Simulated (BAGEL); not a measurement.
# CH3F (fluoromethane) at HF/3-21G (density fitting with qzvpp-jkfit)

Aim: the electronic atomisation energy of CH3F (fluoromethane) at HF/3-21G (density fitting with qzvpp-jkfit), from 4 runs. 

The results are computed with BAGEL 1.2.2.

19 further runs of the same task are left out: 6 that didn't finish, 13 set aside as unsound or not needed.

**What was measured.**

NIST CCCBDB quotes, for the gas: dipole moment 1.85 D.

The results are compared with them further down.

**1. The system as given**

CH3F has 5 atoms, charge 0, and is taken as a singlet. As SMILES, `CF`. Geometry: relaxed at PBE0-D4/def2-TZVP.

Bond lengths: C1–F2 1.376 Å, C1–H3 1.092 Å, C1–H4 1.092 Å, C1–H5 1.092 Å. Angles: F2–C1–H3 109.1°, F2–C1–H4 109.1°, F2–C1–H5 109.1°, H3–C1–H4 109.9°, H3–C1–H5 109.9°, H4–C1–H5 109.9°.

**2. The energy at HF/3-21G (density fitting with qzvpp-jkfit)**

Contents of input.json:

```json
{ "bagel": [

{
  "title": "molecule",
  "basis": "3-21g",
  "df_basis": "qzvpp-jkfit",
  "angstrom": "true",
  "geometry": [
    { "atom": "C", "xyz": [      -0.050700,       0.032900,       0.007800 ] },
    { "atom": "F", "xyz": [       1.094100,      -0.710500,      -0.168600 ] },
    { "atom": "H", "xyz": [      -0.918700,      -0.626900,      -0.058000 ] },
    { "atom": "H", "xyz": [      -0.104800,       0.796000,      -0.772000 ] },
    { "atom": "H", "xyz": [      -0.019800,       0.508500,       0.990700 ] }
  ]
},

{
  "title": "hf",
  "charge": 0
},

{
  "title": "print",
  "file": "orbitals.molden",
  "orbitals": "true"
}

]}
```

On the command line:

```sh
BAGEL_NUM_THREADS=1 BAGEL input.json > input.out
```

Log:

```text
* using 1 threads per process

  ===============================================================
  ===============================================================

  *** Geometry ***

  { "atom" : "C", "xyz" : [     -0.095809,      0.062172,      0.014740 ] },
  { "atom" : "F", "xyz" : [      2.067549,     -1.342650,     -0.318608 ] },
  { "atom" : "H", "xyz" : [     -1.736091,     -1.184669,     -0.109604 ] },
  { "atom" : "H", "xyz" : [     -0.198043,      1.504222,     -1.458869 ] },
  { "atom" : "H", "xyz" : [     -0.037417,      0.960926,      1.872152 ] },

  Number of auxiliary basis functions:      206

  Since a DF basis is specified, we compute 2- and 3-index integrals:
    o Being stored without compression. Storage requirement is 0.001 GB

  Number of basis functions:       24
  Number of electrons      :       18

    * METHOD: MOLECULE                             0.03

  *** RHF ***

  === Nuclear Repulsion ===
    37.4512500556

      * DIIS with orbital gradients will be used.

  === RHF iteration (3-21g) ===
      0       -138.22478142          0.03517527           0.00
      1       -138.26848860          0.01799670           0.00
      2       -138.28048042          0.00236539           0.00
      3       -138.28082357          0.00042712           0.00
      4       -138.28083849          0.00014494           0.00
      5       -138.28084053          0.00002113           0.00
      6       -138.28084058          0.00000328           0.00
      7       -138.28084058          0.00000024           0.00
      8       -138.28084058          0.00000004           0.00
      9       -138.28084058          0.00000001           0.00
    * SCF iteration converged.

    * Permanent dipole moment:
           (    0.729508,    -0.473693,    -0.112412) a.u.

    * METHOD: HF                                   0.05

    * METHOD: PRINT                                0.00

  ===============================================================
```

Wall time 0.26 s (1 thread of AMD EPYC 7B13 (Zen 3), shared host).

**3. The C atom, same level**

Contents of input.json:

```json
{ "bagel": [

{
  "title": "molecule",
  "basis": "3-21g",
  "df_basis": "qzvpp-jkfit",
  "angstrom": true,
  "geometry": [
    { "atom": "C", "xyz": [       0.000000,       0.000000,       0.000000 ] }
  ]
},

{ "title": "uhf", "nopen": 2 },

{ "title": "print", "file": "orbitals.molden", "orbitals": true }

]}
```

Run the same way, it converges to -37.48108 Eh (log not shown).

**4. The F atom at the same level**

Contents of input.json:

```json
{ "bagel": [

{
  "title": "molecule",
  "basis": "3-21g",
  "df_basis": "qzvpp-jkfit",
  "angstrom": true,
  "geometry": [
    { "atom": "F", "xyz": [    0.000000,    0.000000,    0.000000 ] }
  ]
},
{ "title": "uhf", "nopen": 1 },
{ "title": "print", "file": "orbitals.molden", "orbitals": true }

]}
```

Run the same way, it converges to -98.84494 Eh (log not shown).

**5. The H atom**

Contents of input.json:

```json
{ "bagel" : [

{
  "title" : "molecule",
  "basis" : "3-21g",
  "df_basis" : "qzvpp-jkfit",
  "angstrom" : true,
  "geometry" : [
    { "atom" : "H", "xyz" : [       0.000000,       0.000000,       0.000000 ] }
  ]
},

{
  "title" : "uhf",
  "nopen" : 1
},

{
  "title" : "print",
  "file" : "orbitals.molden",
  "orbitals" : true
}

]}
```

Run the same way, it converges to -0.49620 Eh (log not shown).

**6. Outcome**

Level: HF/3-21G (density fitting with qzvpp-jkfit).

| quantity | value |
| --- | --- |
| molecule: total energy | -138.28084 Eh |
| molecule: dipole moment | 2.23 D |
| molecule: HOMO energy | -13.94 eV |
| molecule: LUMO energy | 7.51 eV |
| molecule: HOMO–LUMO gap | 21.45 eV |
| C atom: total energy | -37.48108 Eh |
| C atom: dipole moment | 0.00 D |
| C atom: ⟨S²⟩ | 2.001 |
| F atom: total energy | -98.84494 Eh |
| F atom: dipole moment | 0.00 D |
| F atom: ⟨S²⟩ | 0.750 |
| H atom: total energy | -0.49620 Eh |
| H atom: dipole moment | 0.00 D |
| H atom: ⟨S²⟩ | 0.750 |
| electronic atomisation energy | 12.687 eV |

Taking the molecule apart into free atoms costs 12.69 eV (293 kcal/mol), before zero-point energy and without spin-orbit coupling. Hartree–Fock lacks the correlation of the bonding pairs, which as a rule makes this value much too low; in minimal bases other errors can mask that. The basis has no polarisation functions, which makes bonds too weak. At HF/3-21G: The measured dipole moment is 1.85 D (NIST CCCBDB); the computed value is 0.38 D (20 %) too high.
